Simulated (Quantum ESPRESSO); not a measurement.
# MoPd (P-6m2) in Quantum ESPRESSO: equation of state, part 2 of 2

Quantum ESPRESSO 7.5.

## (6) Single point, PBEsol, 15.74 Å³/atom

pw.in reads:

```
&CONTROL
  calculation = 'scf'
  prefix = 'pwscf'
  outdir = './tmp'
  pseudo_dir = './pseudo'
  tstress = .true.
  disk_io = 'nowf'
/
&SYSTEM
  ibrav = 0
  nat = 2
  ntyp = 2
  ecutwfc = 45
  ecutrho = 360
  nbnd = 22
  occupations = 'smearing'
  smearing = 'fd'
  degauss = 0.00367493
/
&ELECTRONS
  conv_thr = 4d-10
  electron_maxstep = 120
  mixing_beta = 0.5
/
ATOMIC_SPECIES
Pd   106.4200 pd_pbesol_v1.4.uspp.F.UPF
Mo    95.9500 mo_pbesol_v1.uspp.F.UPF
CELL_PARAMETERS angstrom
   2.8123992389    0.0000000000    0.0000000000
  -1.4061996194    2.4356091865    0.0000000000
   0.0000000000    0.0000000000    4.5966127489
ATOMIC_POSITIONS crystal
Pd     0.3333333333    0.6666666667    0.0000000000
Mo     0.6666666667    0.3333333333    0.5000000000
K_POINTS automatic
11 11 6 0 0 0
```

Potentials or basis: GBRV 1.5 PBEsol.

Command:

```sh
$ OMP_NUM_THREADS=1 mpirun -n 2 pw.x -nk 2 -in pw.in > pw.out
```

pw.out:

```text
This program is part of the open-source Quantum ESPRESSO suite
     for quantum simulation of materials; please cite
[... 13 lines left out ...]
     --------------------
     sticks:   dense  smooth     PW     G-vecs:    dense   smooth      PW
     Sum         703     349    109                24515     8653    1545

     Using Slab Decomposition

     bravais-lattice index     =            0
     lattice parameter (alat)  =       5.3147  a.u.
     unit-cell volume          =     212.4805 (a.u.)^3
     number of atoms/cell      =            2
     number of atomic types    =            2
     number of electrons       =        30.00
     number of Kohn-Sham states=           22
     kinetic-energy cutoff     =      45.0000  Ry
     charge density cutoff     =     360.0000  Ry
     scf convergence threshold =      4.0E-10
     mixing beta               =       0.5000
     number of iterations used =            8  plain     mixing
     Exchange-correlation= SLA  PW   PSX  PSC
                           (   1   4  10   8   0   0   0)

     celldm(1)=   5.314664  celldm(2)=   0.000000  celldm(3)=   0.000000
     celldm(4)=   0.000000  celldm(5)=   0.000000  celldm(6)=   0.000000

     crystal axes: (cart. coord. in units of alat)
               a(1) = (   1.000000   0.000000   0.000000 )
               a(2) = (  -0.500000   0.866025   0.000000 )
               a(3) = (   0.000000   0.000000   1.634410 )

     reciprocal axes: (cart. coord. in units 2 pi/alat)
               b(1) = (  1.000000  0.577350 -0.000000 )
               b(2) = (  0.000000  1.154701  0.000000 )
               b(3) = (  0.000000 -0.000000  0.611842 )

     PseudoPot. # 1 for Pd read from file:
     pd_pbesol_v1.4.uspp.F.UPF
     Pseudo is Ultrasoft + core correction, Zval = 16.0
     Generated by new atomic code, or converted to UPF format
     Using radial grid of  887 points,  6 beta functions with:
                l(1) =   0
                l(2) =   0
                l(3) =   1
                l(4) =   1
                l(5) =   2
                l(6) =   2
     Q(r) pseudized with  8 coefficients,  rinner =    1.130   1.130   1.130
                                                       1.130   1.130

     PseudoPot. # 2 for Mo read from file:
     mo_pbesol_v1.uspp.F.UPF
     Pseudo is Ultrasoft + core correction, Zval = 14.0
     Generated by new atomic code, or converted to UPF format
     Using radial grid of  889 points,  6 beta functions with:
                l(1) =   0
                l(2) =   0
                l(3) =   1
                l(4) =   1
                l(5) =   2
                l(6) =   2
     Q(r) pseudized with  6 coefficients,  rinner =    1.000   1.000   1.000
                                                       1.000   1.000

     atomic species   valence    mass     pseudopotential
     Pd               16.00   106.42000     Pd( 1.00)
     Mo               14.00    95.95000     Mo( 1.00)

     12 Sym. Ops. (no inversion) found

   Cartesian axes

     site n.     atom                  positions (alat units)
         1        Pd     tau(   1) = (  -0.0000000   0.5773503   0.0000000  )
         2        Mo     tau(   2) = (   0.5000000   0.2886751   0.8172049  )

     number of k points=    64  Fermi-Dirac smearing, width (Ry)=  0.0037
                       cart. coord. in units 2pi/alat
        k(    1) = (   0.0000000   0.0000000   0.0000000), wk =   0.0027548
        k(    2) = (   0.0000000   0.0000000   0.1019736), wk =   0.0055096
        k(    3) = (   0.0000000   0.0000000   0.2039472), wk =   0.0055096
        k(    4) = (   0.0000000   0.0000000  -0.3059208), wk =   0.0027548
        k(    5) = (   0.0000000   0.1049728   0.0000000), wk =   0.0165289
        k(    6) = (   0.0000000   0.1049728   0.1019736), wk =   0.0330579
[... 56 lines left out ...]
        k(   63) = (   0.2727273   0.5773503   0.2039472), wk =   0.0330579
        k(   64) = (   0.2727273   0.5773503  -0.3059208), wk =   0.0165289

     Dense  grid:    24515 G-vectors     FFT dimensions: (  36,  36,  54)

     Smooth grid:     8653 G-vectors     FFT dimensions: (  24,  24,  40)

     Initial potential from superposition of free atoms

     starting charge      29.4990, renormalised to      30.0000

     negative rho (up, down):  7.442E-02 0.000E+00
     Starting wfcs are   25 randomized atomic wfcs

     Self-consistent Calculation

     iteration #  1     ecut=    45.00 Ry     beta= 0.50
     Davidson diagonalization with overlap
     ethr =  1.00E-02,  avg # of iterations =  4.1

     negative rho (up, down):  7.328E-02 0.000E+00

     total energy              =    -333.96784006 Ry
     estimated scf accuracy    <       6.60912699 Ry

     iteration #  2     ecut=    45.00 Ry     beta= 0.50
     Davidson diagonalization with overlap
     ethr =  1.00E-02,  avg # of iterations =  3.0

     negative rho (up, down):  7.646E-02 0.000E+00

     total energy              =    -336.51948732 Ry
     estimated scf accuracy    <      21.03014776 Ry

     iteration #  3     ecut=    45.00 Ry     beta= 0.50
     Davidson diagonalization with overlap
     ethr =  1.00E-02,  avg # of iterations =  2.1

     negative rho (up, down):  7.690E-02 0.000E+00

     total energy              =    -337.82915353 Ry
     estimated scf accuracy    <       1.94385819 Ry

     iteration #  4     ecut=    45.00 Ry     beta= 0.50
     Davidson diagonalization with overlap
     ethr =  6.48E-03,  avg # of iterations =  1.2
[... 64 lines left out ...]
     negative rho (up, down):  7.733E-02 0.000E+00

     total energy              =    -337.97165048 Ry
     estimated scf accuracy    <       0.00000009 Ry

     iteration # 12     ecut=    45.00 Ry     beta= 0.50
     Davidson diagonalization with overlap
     ethr =  7.05E-11,  avg # of iterations =  2.0

     negative rho (up, down):  7.733E-02 0.000E+00

     total energy              =    -337.97165049 Ry
     estimated scf accuracy    <       0.00000004 Ry

     iteration # 13     ecut=    45.00 Ry     beta= 0.50
     Davidson diagonalization with overlap
     ethr =  7.05E-11,  avg # of iterations =  1.0

     negative rho (up, down):  7.733E-02 0.000E+00

     End of self-consistent calculation

          k = 0.0000 0.0000 0.0000 (  1099 PWs)   bands (ev):

   -41.7241 -31.3915 -30.9808 -30.9808 -15.9001 -15.1711 -15.1711  11.9443
    13.8455  16.2286  16.2286  16.9149  17.1671  17.1671  18.7612  18.7612
    19.9866  21.4832  21.4832  27.7590  33.2531  35.7794

          k = 0.0000 0.0000 0.1020 (  1093 PWs)   bands (ev):

   -41.7243 -31.3900 -30.9807 -30.9807 -15.9054 -15.1712 -15.1712  12.2052
    13.9041  16.1979  16.1979  16.7596  17.1210  17.1210  18.8758  18.8758
    19.2415  21.4841  21.4841  28.8101  33.0413  35.5784

          k = 0.0000 0.0000 0.2039 (  1086 PWs)   bands (ev):

   -41.7249 -31.3872 -30.9807 -30.9807 -15.9160 -15.1713 -15.1713  12.8961
    14.0122  16.1503  16.1503  16.2833  17.0160  17.0160  18.0154  19.1254
    19.1254  21.4618  21.4618  30.9058  32.8561  35.0617

          k = 0.0000 0.0000-0.3059 (  1062 PWs)   bands (ev):

   -41.7251 -31.3857 -30.9807 -30.9807 -15.9212 -15.1713 -15.1713  13.4737
    13.9997  15.8301  16.1328  16.1328  16.9588  16.9588  17.5292  19.2618
    19.2618  21.4361  21.4361  32.0375  32.8237  35.4802

          k = 0.0000 0.1050 0.0000 (  1092 PWs)   bands (ev):

   -41.7117 -31.3887 -31.0005 -30.9856 -15.8886 -15.2576 -15.1908  12.2151
    14.0355  16.0650  16.3875  16.8907  17.0918  17.1018  18.5771  19.0207
    19.2932  21.4778  22.5215  27.7330  33.8048  36.1222
[... 333 lines left out ...]
   -41.5483 -31.3526 -31.1759 -31.1286 -15.9921 -15.7908 -15.7361  14.4650
    15.1499  15.4112  15.8349  15.9833  17.6264  18.4100  19.7870  20.3228
    20.4296  24.8310  25.6815  26.7653  31.8168  32.0046

          k = 0.2727 0.5774 0.1020 (  1085 PWs)   bands (ev):

   -41.5482 -31.3529 -31.1761 -31.1287 -15.9913 -15.7905 -15.7349  14.5565
    15.1776  15.3431  15.6431  16.1285  17.6169  18.5118  19.6086  19.9744
    20.6496  25.1855  25.7143  27.1226  30.7303  31.0189

          k = 0.2727 0.5774 0.2039 (  1078 PWs)   bands (ev):

   -41.5481 -31.3533 -31.1766 -31.1290 -15.9897 -15.7899 -15.7325  14.7043
    15.1446  15.3570  15.4810  16.2490  17.6033  18.6378  18.9854  19.7090
    21.0979  25.1811  26.3957  28.1018  29.5292  29.8050

          k = 0.2727 0.5774-0.3059 (  1060 PWs)   bands (ev):

   -41.5480 -31.3535 -31.1768 -31.1291 -15.9889 -15.7895 -15.7312  14.7949
    14.9612  15.4700  15.5445  16.2559  17.6245  18.3391  19.0022  19.5769
    21.3633  24.9368  27.3954  28.0611  29.3658  29.4629

     the Fermi energy is    19.3151 ev

!    total energy              =    -337.97165050 Ry
     estimated scf accuracy    <          6.2E-11 Ry
     smearing contrib. (-TS)   =      -0.00085574 Ry
     internal energy E=F+TS    =    -337.97079475 Ry

     The total energy is F=E-TS. E is the sum of the following terms:
     one-electron contribution =     -68.55006742 Ry
     hartree contribution      =      55.70182819 Ry
     xc contribution           =     -50.24510080 Ry
     ewald contribution        =    -274.87745471 Ry

     convergence has been achieved in  13 iterations

     Computing stress (Cartesian axis) and pressure

     negative rho (up, down):  7.733E-02 0.000E+00
          total   stress  (Ry/bohr**3)                   (kbar)     P=     -145.36
  -0.00098992   0.00000000   0.00000000         -145.62        0.00        0.00
   0.00000000  -0.00098992   0.00000000            0.00     -145.62        0.00
   0.00000000   0.00000000  -0.00098460            0.00        0.00     -144.84

=------------------------------------------------------------------------------=
   JOB DONE.
=------------------------------------------------------------------------------=
```

What came out:

| Quantity | Value |
| --- | --- |
| Free energy | -4598.3386 eV |
| Pressure | -14.5 GPa |
| Band gap on the k mesh | none (metal or under the smearing width) |

## (7) Single point, PBEsol, 16.05 Å³/atom

Edit pw.in of step 6 so:

```diff
@@ -28,5 +28,5 @@
 CELL_PARAMETERS angstrom
-   2.8123992389    0.0000000000    0.0000000000
-  -1.4061996194    2.4356091865    0.0000000000
-   0.0000000000    0.0000000000    4.5966127489
+   2.8306620833    0.0000000000    0.0000000000
+  -1.4153310417    2.4514252737    0.0000000000
+   0.0000000000    0.0000000000    4.6264617200
 ATOMIC_POSITIONS crystal
```

Command:

```sh
$ OMP_NUM_THREADS=1 mpirun -n 2 pw.x -nk 2 -in pw.in > pw.out
```

Results (log left out):

| Property | Result |
| --- | --- |
| Free energy | -4598.2775 eV |
| Pressure | -17.9 GPa |
| Band gap on the k mesh | none (metal or under the smearing width) |

## (8) Single point, PBEsol, 16.36 Å³/atom

Edit pw.in of step 7 so:

```diff
@@ -28,5 +28,5 @@
 CELL_PARAMETERS angstrom
-   2.8306620833    0.0000000000    0.0000000000
-  -1.4153310417    2.4514252737    0.0000000000
-   0.0000000000    0.0000000000    4.6264617200
+   2.8486922642    0.0000000000    0.0000000000
+  -1.4243461321    2.4670398684    0.0000000000
+   0.0000000000    0.0000000000    4.6559304235
 ATOMIC_POSITIONS crystal
```

Command:

```sh
$ OMP_NUM_THREADS=1 mpirun -n 2 pw.x -nk 2 -in pw.in > pw.out
```

Results (log left out):

- Free energy: -4598.2043 eV
- Pressure: -20.9 GPa
- Band gap on the k mesh: none (metal or under the smearing width)

## (9) Equation of state, PBEsol

Potentials or basis: GBRV 1.5 PBEsol.

This step only gathers the single runs of the series.

What came out:

| Item | Value |
| --- | --- |
| Equilibrium volume | 14.75 Å³/atom |
| Bulk modulus at fixed shape and positions | 254 GPa |
| Pressure derivative of the bulk modulus | 4.8 |

Energy against volume, from the lowest point:
| volume (Å³/atom) | energy (meV/atom) |
| --- | --- |
| 14.508 | 3.10 |
| 14.817 | 0.00 |
| 15.126 | 6.87 |
| 15.434 | 22.62 |
| 15.743 | 46.18 |
| 16.052 | 76.69 |
| 16.361 | 113.33 |

Caveat: the cell was scaled at fixed shape and fractional positions, which overstates the stiffness of a crystal with free parameters, most of all of layers and chains.
